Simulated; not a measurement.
**F3H3InP: reading failed and doubtful runs**

3 inputs were typed for F3H3InP. Each is run as it stands; the log then has to tell whether the result can be used.

Method: the settings change from run to run; program: unnamed code, Gaussian basis.

## 1. The relaxed structure

An earlier PBE0-D4 in a triple-zeta def2 set relaxation fixed the geometry. In takes a core potential in def2 sets; no spin-orbit term is included.

8 atoms, charge 0, spin multiplicity 1.

Atoms are counted from 1 here; the program's logs count them from 0.

Bond lengths: F1–P2 1.568 Å, P2–F3 1.566 Å, P2–F4 1.597 Å, In5–H6 1.722 Å, In5–H7 1.721 Å, In5–H8 1.734 Å. Angles: F1–P2–F3 97.8°, F1–P2–F4 96.3°, F3–P2–F4 96.9°, H6–In5–H7 121.7°, H6–In5–H8 119.0°, H7–In5–H8 119.2°.

## 2. Input 1

Contents of in.yaml:

```yaml
crystal:
  periodic: [false, false, false]
  atoms:
    - {symbol: F, position_ang: [3.477590, -3.901002, 2.952800]}
    - {symbol: P, position_ang: [0.842844, -2.971628, 1.964335]}
    - {symbol: F, position_ang: [0.944299, -4.247684, -0.703899]}
    - {symbol: F, position_ang: [1.762428, -0.234163, 1.090938]}
    - {symbol: In, position_ang: [-1.708915, 2.841468, -1.316377]}
    - {symbol: H, position_ang: [-1.590449, 5.234674, 0.886464]}
    - {symbol: H, position_ang: [-0.141404, 3.053481, -4.157785]}
    - {symbol: H, position_ang: [-3.586393, 0.224835, -0.716477]}
basis:
  gaussian: {orbitals: ANO-RCC-VTZP}
hamiltonian: {xc: {name: LC-wPBE}}
```

Started as:

```console
$ dft run in.yaml --threads 4 --pin off --events-out ev --progress --plain --max-ram 10444MiB
```

Standard output:

```text
Functional definition: LC-wPBE
  name "LC-wPBE"
  cite "Vydrov & Scuseria, J. Chem. Phys. 125, 234109 (2006) doi:10.1063/1.2409292"
  cite "Heyd & Scuseria, J. Chem. Phys. 120, 7274 (2004) doi:10.1063/1.1668634"
  cite "Ernzerhof & Perdew, J. Chem. Phys. 109, 3313 (1998) doi:10.1063/1.476928"
  cite "Perdew, Burke & Ernzerhof, Phys. Rev. Lett. 77, 3865 (1996) doi:10.1103/PhysRevLett.77.3865"
  parent pbe
  parameter omega = 0.4/bohr
  exchange = pbe_x_sr(omega) + exact_x_lr(omega)
  correlation = pbe_c
1779 factors; their error is unknown
481 factors; integrals over basis functions are off by at most 1.6e-4 eV
mean field evaluation 1: about -177477.9493 eV, gradient 9.3e1 eV
mean field evaluation 2: about -176851.0852 eV, gradient 5.6e2 eV
mean field evaluation 4: about -176950.8061 eV, gradient 2.4e2 eV
mean field evaluation 8: about -177504.4271 eV, gradient 9.9e-1 eV
mean field evaluation 16: about -177504.4203 eV, gradient 2.8e-5 eV
mean field evaluation 32: about -177504.3887 eV, gradient 7.4e-1 eV
mean field -177504.42026041 eV, -6523.1671277525 hartree, gradient 8.3e-6 eV, S^2 0.000000; 6 other end points of the search recorded, 0 dependent functions left out
reference -177504.42026042 eV, -6523.1671277531 hartree; 47, 47 occupied and 187, 187 virtual orbitals, 1779 factors
Total energy: -177504.42026042 eV, -6523.1671277531 hartree
Relativity: scalar
```

Wall time 27 s (4 threads of Arm Neoverse V1, shared host); peak memory 1.1 GiB.

**Diagnosis.** The run converged, but a converged run isn't a right one. The coordinates are in bohr but typed as ångström. The shortest distance is 2.96 Å (P2–F3), against 1.57 Å in the relaxed molecule. Its energy is no property of the relaxed molecule. Cure: take the coordinates from the file in ångström.

## 3. Input 2

Contents of in.yaml:

```yaml
crystal:
  periodic: [false, false, false]
  atoms:
    - {symbol: F, position_ang: [1.840261, -2.064320, 1.562554]}
    - {symbol: P, position_ang: [0.446014, -1.572517, 1.039481]}
    - {symbol: F, position_ang: [0.499701, -2.247777, -0.372487]}
    - {symbol: F, position_ang: [0.932636, -0.123914, 0.577299]}
    - {symbol: In, position_ang: [-0.904318, 1.503639, -0.696596]}
    - {symbol: H, position_ang: [-0.841629, 2.770069, 0.469096]}
    - {symbol: H, position_ang: [-0.074828, 1.615832, -2.200204]}
    - {symbol: H, position_ang: [-1.897837, 0.118978, -0.379143]}
basis:
  gaussian: {orbitals: def2-TZVP}
hamiltonian: {xc: {name: wB97X-D}, dispersion: d3bj}
```

The command is unchanged.

Standard output:

```text
Error: YAML parse error: error: line 14 column 19: hamiltonian.xc: no functional is named "wB97X-D"; the names, which are not case-sensitive, are SVWN5, SPW92, PBE, PBE0, PBEsol, revPBE, revPBE0, RPBE, rPW86-PBE, HSE06, wPBEh, LC-wPBE, HISS, HF, BLYP, B3LYP, B3LYP5, BHLYP, CAM-B3LYP, r2SCAN, r2SCANh, r2SCAN0, r2SCAN50, B97, wB97, wB97X, wB97X-V, B97M-V, wB97M-V, B2PLYP, B2GP-PLYP, PBE0-DH, PBE-QIDH
  --> <input>:14:19
   |
12 | basis:
13 |   gaussian: {orbitals: def2-TZVP}
14 | hamiltonian: {xc: {name: wB97X-D}, dispersion: d3bj}
   |                   ^ hamiltonian.xc: no functional is named "wB97X-D"; the names, which are not case-sensitive, are SVWN5, SPW92, PBE, PBE0, PBEsol, revPBE, revPBE0, RPBE, rPW86-PBE, HSE06, wPBEh, LC-wPBE, HISS, HF, BLYP, B3LYP, B3LYP5, BHLYP, CAM-B3LYP, r2SCAN, r2SCANh, r2SCAN0, r2SCAN50, B97, wB97, wB97X, wB97X-V, B97M-V, wB97M-V, B2PLYP, B2GP-PLYP, PBE0-DH, PBE-QIDH
```

It took 0.05 s on 4 threads of Arm Neoverse V1, shared host.

What is wrong: The program refused the input. The method's name isn't one that the program takes here. To mend it, name a functional that the program knows.

## 4. Input 3

Contents of in.yaml:

```yaml
crystal:
  periodic: [false, false, false]
  atoms:
    - {symbol: F, position_ang: [4.048573, -4.541505, 3.437618]}
    - {symbol: P, position_ang: [0.981230, -3.459538, 2.286858]}
    - {symbol: F, position_ang: [1.099343, -4.945109, -0.819471]}
    - {symbol: F, position_ang: [2.051800, -0.272610, 1.270059]}
    - {symbol: In, position_ang: [-1.989500, 3.308006, -1.532512]}
    - {symbol: H, position_ang: [-1.851584, 6.094152, 1.032012]}
    - {symbol: H, position_ang: [-0.164621, 3.554830, -4.840449]}
    - {symbol: H, position_ang: [-4.175241, 0.261751, -0.834115]}
basis:
  gaussian: {orbitals: ANO-RCC-VTZP}
hamiltonian: {xc: {name: rPW86-PBE}}
scf: {lower_state_search: light}
```

The command is unchanged.

Standard output:

```text
Functional definition: rPW86-PBE
  name "rPW86-PBE"
  cite "Murray, Lee & Langreth, J. Chem. Theory Comput. 5, 2754 (2009) doi:10.1021/ct900365q"
  cite "Perdew, Burke & Ernzerhof, Phys. Rev. Lett. 77, 3865 (1996) doi:10.1103/PhysRevLett.77.3865"
  parent pbe
  exchange = rpw86_x
  correlation = pbe_c
1779 factors; their error is unknown
mean field evaluation 1: about -177552.6770 eV, gradient 1.0e2 eV
mean field evaluation 2: about -175915.8134 eV, gradient 5.3e2 eV
mean field evaluation 4: about -177418.8890 eV, gradient 1.1e2 eV
mean field evaluation 8: about -177588.3281 eV, gradient 2.9e1 eV
mean field evaluation 16: about -177592.3292 eV, gradient 1.6e-1 eV
mean field evaluation 32: about -177592.2852 eV, gradient 2.0e-3 eV
mean field evaluation 64: about -177573.1639 eV, gradient 7.6e1 eV
mean field evaluation 96: about -177592.2849 eV, gradient 1.1e-2 eV
mean field evaluation 128: about -177592.2842 eV, gradient 8.8e-2 eV
Error: SIGTERM received: run cancelled behind 155 evaluations of the mean field
```

Run time: 91 s. Hardware: 4 threads of Arm Neoverse V1, shared host.

What is wrong: The run hit its time limit. The geometry is stretched to more than twice its size. The shortest distance is 3.45 Å (P2–F3), against 1.57 Å in the relaxed molecule. To mend it, use the relaxed coordinates.

## 5. How the tries ended

| input | level | ended | cause | time |
| --- | --- | --- | --- | --- |
| 1 | LC-wPBE/ANO-RCC-VTZP | converged | the coordinates are in bohr but typed as ångström | 27 s |
| 2 | wB97X-D/def2-TZVP | refused | the method's name isn't one that the program takes here | 0.05 s |
| 3 | rPW86-PBE/ANO-RCC-VTZP | timeout | the geometry is stretched to more than twice its size | 91 s |

In words: 1 converged, 1 refused, 1 timeout. A refusal costs next to no computing time. The dangerous case is the input that converges on a wrong geometry, charge, spin, basis or grid: often only a look at the input shows it.
